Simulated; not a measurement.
# Mn2Ge: the effect of functional

The system is Mn2Ge.

```xyz
3
Lattice="0.0000 2.7845 2.7845 2.7845 0.0000 2.7845 2.7845 2.7845 0.0000" Properties=species:S:1:pos:R:3 pbc="T T T"
Ge    4.1768    4.1768    4.1768
Mn    1.3923    1.3923    1.3923
Mn    0.0000    0.0000    0.0000
```

The cell comes from a database or a generator and needn't be the stable form of this composition.

The cell isn't the ideal one: volume scaled by 1.06.

Alike in all runs:

| Item | Value |
| --- | --- |
| Program | unnamed code |
| Task | single point |
| Potentials or basis | built-in PAW |
| k mesh | 8 × 8 × 8 |
| Occupations | fermi-dirac, width 0.05 eV |
| Spin | collinear spin, ferromagnetic start |
| Starting moments | [0.0, 4.0, 4.0] μB |

```tsv
functional	cutoff	pressure (GPa)
r2SCAN	500 eV (not typed: the program's choice for these potentials)	12.1
LDA	420 eV (not typed: the program's choice for these potentials)	-13.4
PBE	420 eV (not typed: the program's choice for these potentials)	1.6
PBEsol	420 eV (not typed: the program's choice for these potentials)	?
```

Q: What does the run with functional PBEsol give?

A: Pressure -5.5 GPa.

Caveats: the starting moments weren't kept; the PAW data sets come from PBE, with cores solved anew for the run's functional, which leaves a small shift of forces and pressure (some runs); the magnetic or orbital state may not be the lowest (some runs).

Wall times with 3 atoms in the input: PBE single point, 13 s; LDA single point, 13 s; PBEsol single point, 15 s; r2SCAN single point, 40 s. They ran on one thread of Intel Xeon at 2.3 GHz. Launch command: `dft run input.yaml --threads 1 --pin off --max-ram 3584MiB --backend cpu --events-out ev --progress --plain --runs-dir out`. This isn't a like-for-like benchmark. The hosts were shared, so the times are rough. The program was a development build.
